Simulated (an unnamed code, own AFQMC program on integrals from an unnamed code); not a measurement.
# CuNH₃ (quartet): AFQMC on the coupled-cluster ladder as a fragment species, def2-TZVP, part 2 of 2

unnamed code, Gaussian basis, and an in-house AFQMC program on its integrals; all values are calculated; def2-TZVP, frozen cores. Earlier steps stand in the parts before.

### 9 wB97M-V (unrestricted)

Contents of in.yaml:

```yaml
crystal:
  periodic: [false, false, false]
  atoms:
    - {symbol: Cu, position_ang: [0.308647, -0.081055, -0.235070]}
    - {symbol: N, position_ang: [-0.120304, -1.099802, 1.338399]}
    - {symbol: H, position_ang: [1.591085, -1.224705, -0.123444]}
    - {symbol: H, position_ang: [0.270245, -0.928898, 2.270225]}
    - {symbol: H, position_ang: [-0.641873, -1.981869, 1.340250]}
basis:
  gaussian: {orbitals: def2-TZVP}
magnetization: {spin_polarized: true, initial_magnetization: 3}
hamiltonian: {xc: {name: wB97M-V}}
output: {orbitals: {seedname: orbitals}}
```

Command:

```sh
> dft run in.yaml --threads 1 --pin off --events-out ev --progress --plain --max-ram 8192MiB --backend cpu
```

The log of the run:

```text
Functional definition: wB97M-V
  name "wB97M-V"
  cite "Mardirossian & Head-Gordon, J. Chem. Phys. 144, 214110 (2016) doi:10.1063/1.4952647"
  cite "Becke, J. Chem. Phys. 107, 8554 (1997) doi:10.1063/1.475007"
  cite "Vydrov & Van Voorhis, J. Chem. Phys. 133, 244103 (2010) doi:10.1063/1.3521275"
  # Of w^i u^j: cxij and so on, Table III.
  parameter omega = 0.3/bohr
  parameter cx = 0.15
  parameter cx01 = 1.007
  parameter cx10 = 0.259
  parameter css00 = 0.443
  parameter css04 = -1.437
  parameter css10 = -4.535
  parameter css20 = -3.390
  parameter css43 = 4.278
  parameter cos00 = 1.000
  parameter cos10 = 1.358
  parameter cos20 = 2.924
  parameter cos21 = -8.812
  parameter cos60 = -1.390
  parameter cos61 = 9.142
  parameter b = 6.0
  parameter c = 0.01
  gx(w, u) = 1 - cx + cx01*u + cx10*w
  gss(w, u) = css00 + css04*u^4 + css10*w + css20*w^2 + css43*w^4*u^3
  gos(w, u) = cos00 + cos10*w + (cos20 + cos21*u)*w^2 + (cos60 + cos61*u)*w^6
  exchange = spin_sum(e_x_unif_sr(omega)*gx(b97_w, b97_u_x)) + cx*exact_x_sr(omega) + exact_x_lr(omega)
  correlation = spin_sum(e_c_pw_mod_same_spin*gss(b97_w, b97_u_same))
      + integral(e_c_pw_mod_opposite_spin*gos(b97_w_opposite, b97_u_opposite)) + vv10(b, c)
818 factors; their error is unknown
172 factors; integrals over basis functions are off by at most 3.0e-5 eV
mean field evaluation 1: about -46169.8067 eV, gradient 2.4e1 eV
mean field evaluation 2: about -46168.3247 eV, gradient 4.7e1 eV
mean field evaluation 4: about -46172.0184 eV, gradient 3.3e0 eV
mean field evaluation 8: about -46172.1431 eV, gradient 2.0e-1 eV
mean field evaluation 16: about -46172.1573 eV, gradient 2.0e-2 eV
mean field evaluation 32: about -46172.1573 eV, gradient 8.0e-5 eV
mean field -46172.15733038 eV, -1696.7954852793 hartree, gradient 4.4e-5 eV, S^2 3.761223; 6 other end points of the search recorded, 0 dependent functions left out
reference -46172.15738060 eV, -1696.7954871249 hartree; 21, 18 occupied and 73, 76 virtual orbitals, 818 factors
Total energy: -46172.15738060 eV, -1696.7954871249 hartree
```

Wall time 34 s (1 thread of AMD EPYC 7R13 (Zen 3), shared host); peak memory 2.9 GiB.

From the report: ⟨S²⟩ of the determinant 3.761 (pure quartet: 3.75).

### 10 B2PLYP (unrestricted)

Edit in.yaml of step 9 so:

```diff
@@ -11,3 +11,3 @@
 magnetization: {spin_polarized: true, initial_magnetization: 3}
-hamiltonian: {xc: {name: wB97M-V}}
-output: {orbitals: {seedname: orbitals}}
+hamiltonian: {xc: {name: B2PLYP}}
+correlation: {electrons: outside_noble_gas}
```

Launched as before.

The log of the run:

```text
Functional definition: B2PLYP
  name "B2PLYP"
  cite "Grimme, J. Chem. Phys. 124, 034108 (2006) doi:10.1063/1.2148954"
  cite "Becke, Phys. Rev. A 38, 3098 (1988) doi:10.1103/PhysRevA.38.3098"
  cite "Lee, Yang & Parr, Phys. Rev. B 37, 785 (1988) doi:10.1103/PhysRevB.37.785"
  parameter a = 0.53
  parameter c = 0.27
  exchange = (1 - a)*b88_x + a*exact_x
  correlation = (1 - c)*lyp_c + c*(mp2_os + mp2_ss)
818 factors; integrals over basis functions are off by at most 1.4e-3 eV
mean field evaluation 1: about -46157.3695 eV, gradient 2.9e1 eV
mean field evaluation 2: about -46157.4836 eV, gradient 2.9e1 eV
mean field evaluation 4: about -46159.9200 eV, gradient 1.1e1 eV
mean field evaluation 8: about -46160.5807 eV, gradient 1.6e0 eV
mean field evaluation 16: about -46160.6382 eV, gradient 8.4e-2 eV
mean field evaluation 32: about -46160.6398 eV, gradient 2.8e-4 eV
mean field -46160.63975987 eV, -1696.3722223700 hartree, gradient 4.0e-6 eV, S^2 3.769718; 6 other end points of the search recorded, 0 dependent functions left out
10 core orbitals not correlated: weight in the atoms' cores, before any rotation towards them, 1.000 or more for the frozen orbitals, at most 0.000 for the correlated occupied ones
reference -46160.63990057 eV, -1696.3722275405 hartree; 11, 8 occupied and 73, 76 virtual orbitals, 818 factors
second order -19.00837965 eV of doubles, -0.00000000 eV of singles
Total energy: -46165.77216308 eV, -1696.5608347089 hartree
```

It took 9.5 s on 1 thread of AMD EPYC 7R13 (Zen 3), shared host; peak memory 2.9 GiB.

From the report: ⟨S²⟩ of the determinant 3.770 (pure quartet: 3.75).

### 11 Phaseless AFQMC, CISD trial on UHF

It reads the integrals that the CCSD(T) run on this determinant wrote.

Command:

```sh
> afqmc ham --method phaseless --trial cisd --walkers 2500 --populations 20 --least-time 60 --time-step 0.005 --steps-per-block 50 --equilibration-blocks 40 --max-blocks 4000 --target-error 0.00026 --factor-cut 1e-05 --start spin_pure --seed 5640 --release-times 0.24,0.6,1.2,1.8,2.6 --release-step 0.04 --release-every 4 --taylor-order 6
```

The log of the run:

```text
orbitals 84  electrons 11 8  factors 686 of 818
reference energy -1695.04043025 Eh
CCSD correlation -0.54537326 Eh in 30 cycles, weight of the determinant in the CISD state 0.7236
energy of the start -1695.584754 Eh
 block  time / (1/Eh)  mean weight  energy / Eh
     1     0.250  0.9999  -1695.580415
     2     0.500  0.9997  -1695.589491
     3     0.750  1.0005  -1695.593612
     4     1.000  0.9994  -1695.596290
     5     1.250  0.9999  -1695.598049
     6     1.500  0.9999  -1695.598404
     7     1.750  1.0014  -1695.600116
     8     2.000  0.9997  -1695.597264
     9     2.250  1.0001  -1695.598263
    10     2.500  0.9998  -1695.598887
    13     3.250  1.0008  -1695.602759
    17     4.250  0.9999  -1695.598988
    21     5.250  0.9993  -1695.602527
    25     6.250  0.9995  -1695.599944
    29     7.250  1.0004  -1695.600267
    33     8.250  0.9997  -1695.602942
    37     9.250  1.0009  -1695.605365
    41    10.250  1.0009  -1695.604639
    45    11.250  0.9998  -1695.600015
    49    12.250  0.9997  -1695.600153
    53    13.250  1.0000  -1695.603069
    57    14.250  1.0008  -1695.604846
    61    15.250  1.0006  -1695.598663
    65    16.250  1.0003  -1695.606120
    69    17.250  1.0007  -1695.604596
    73    18.250  1.0002  -1695.602815
    77    19.250  1.0005  -1695.601895
    81    20.250  1.0005  -1695.603919
    85    21.250  0.9991  -1695.605628
    89    22.250  0.9994  -1695.605052
    93    23.250  1.0004  -1695.601818
    97    24.250  1.0002  -1695.606306
   101    25.250  1.0006  -1695.604114
   105    26.250  0.9997  -1695.603117
   109    27.250  1.0006  -1695.600350
   113    28.250  1.0000  -1695.608898
   117    29.250  0.9998  -1695.606056
   121    30.250  1.0001  -1695.606004
   125    31.250  1.0003  -1695.606388
   129    32.250  1.0007  -1695.610530
   133    33.250  1.0004  -1695.606375
   137    34.250  0.9997  -1695.602920
   141    35.250  0.9999  -1695.606009
   145    36.250  1.0001  -1695.602864
   149    37.250  0.9992  -1695.603258
   153    38.250  1.0000  -1695.604122
   157    39.250  0.9993  -1695.602569
   161    40.250  1.0004  -1695.601549
   165    41.250  1.0005  -1695.605194
   169    42.250  0.9992  -1695.602383
error from the spread of 20 populations
released: time / (1/Eh)  energy / Eh  error  mean overlap
  0.24  -1695.604479  0.000391  0.9959
  0.60  -1695.604584  0.000983  0.9872
  1.20  -1695.610169  0.003988  0.9778
  1.80  -1695.606386  0.001709  0.9565
  2.60  -1695.604294  0.002581  0.9786
energy -1695.603864 +/- 0.000388 Eh
```

Energy -46139.7317 ± 0.0106 eV. Caveats: constraint bias not in the error.

### 12 All levels side by side

On the UHF determinant, counted from CCSD(T) (a yardstick, not exact):

```tsv
level	energy (eV)	from CCSD(T) (kcal/mol)	statistical error (kcal/mol)
HF	-46124.3999	+352.58	
MP2	-46138.7151	+22.47	
CCSD	-46139.2402	+10.36	
CCSD(T)	-46139.6894	0.00	
Phaseless AFQMC, CISD trial, step 0.005, 2500 walkers	-46139.7317	-0.98	0.24
```

The functionals' totals stand on their own zeros and serve differences with other points: PBE -46167.492 eV; r2SCAN -46174.941 eV; PBE0 -46167.306 eV; B3LYP -46177.302 eV; wB97M-V -46172.157 eV; B2PLYP -46165.772 eV.

### 13 Results

This closing draws on all 2 parts.

```
                                       quantity                  value
Phaseless AFQMC, CISD trial on UHF from CCSD(T)  -0.98 ± 0.24 kcal/mol
```

**Reading.** On UHF the phaseless walk with the CISD trial lies -0.98 kcal/mol from CCSD(T), 4 times its error bar. Error bars are statistical and leave out the constraint, the time step and what remains of the start.
